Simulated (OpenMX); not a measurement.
Set up this calculation in OpenMX 3.8.5, as the native input.

```
Task                : single point
Functional          : PBE
Potentials or basis : OpenMX 2013 PBE set, Rh7.0-s3p2d1, Li8.0-s3p1, grid cutoff 560 Ry
k mesh              : 9 × 9 × 5
Occupations         : fermi-dirac, width 0.05 eV
Spin                : no spin polarisation
Mixing scheme       : rmm-diisk
SCF threshold       : 1e-08 Ha
Solver              : band
Max SCF cycles      : 100
```

LiRh:

```
CELL_PARAMETERS angstrom
2.65230 0.00000 0.00000
-1.32615 2.29696 0.00000
0.00000 0.00000 4.32660
ATOMIC_POSITIONS crystal
Rh 0.66667 0.33333 0.00000
Li 0.99015 0.00000 0.49015
```

The cell comes from a database or a generator and needn't be the stable form of this composition.

The cell isn't the ideal one: atom 2 moved by [-0.0261, 0.0, -0.0426] A.

These files were run (other wordings do the same):

LiRh.dat

```
System.CurrrentDirectory             ./
System.Name                          LiRh
DATA.PATH                            ./DFT_DATA13
level.of.stdout                      1
level.of.fileout                     0
Species.Number                       2
<Definition.of.Atomic.Species
  Rh  Rh7.0-s3p2d1           Rh_PBE13
  Li  Li8.0-s3p1             Li_PBE13
Definition.of.Atomic.Species>

Atoms.Number                         2
Atoms.SpeciesAndCoordinates.Unit     FRAC
<Atoms.SpeciesAndCoordinates
    1  Rh    0.6666666667    0.3333333333    0.0000000000   7.500  7.500
    2  Li   -0.0098524887    0.0000000000    0.4901475113   1.500  1.500
Atoms.SpeciesAndCoordinates>

Atoms.UnitVectors.Unit               Ang
<Atoms.UnitVectors
     2.6523004602    0.0000000000    0.0000000000
    -1.3261502301    2.2969595770    0.0000000000
     0.0000000000    0.0000000000    4.3266044100
Atoms.UnitVectors>

scf.XcType                           GGA-PBE
scf.SpinPolarization                 off
scf.ElectronicTemperature            580.226
scf.energycutoff                     560.0
scf.maxIter                          100
scf.EigenvalueSolver                 band
scf.Kgrid                            9 9 5
scf.Mixing.Type                      rmm-diisk
scf.Init.Mixing.Weight               0.05
scf.Min.Mixing.Weight                0.001
scf.Max.Mixing.Weight                0.3
scf.Mixing.History                   25
scf.Mixing.StartPulay                8
scf.criterion                        1.0e-8
MD.Type                              nomd
scf.fixed.grid                       0.000000000000 0.000000000000 0.000000000000
```

Potentials or basis: OpenMX 2013 PBE set, Rh7.0-s3p2d1, Li8.0-s3p1, grid cutoff 560 Ry.

Run with:

```console
$ openmx LiRh.dat -nt 1 > LiRh.std
```

Results of the run:

* Largest force: 0.238 eV/Å
* Band gap on the k mesh: none (metal or under the smearing width)
* Mulliken charges: Rh -0.02; Li +0.02 e

Caveat: Mulliken charges move with the basis; the basis of atomic orbitals isn't converged, which shifts pressures, moduli and gaps.

Run time: 65 s on 1 thread of Arm Neoverse V2 (shared host), peak memory 1.1 GiB.
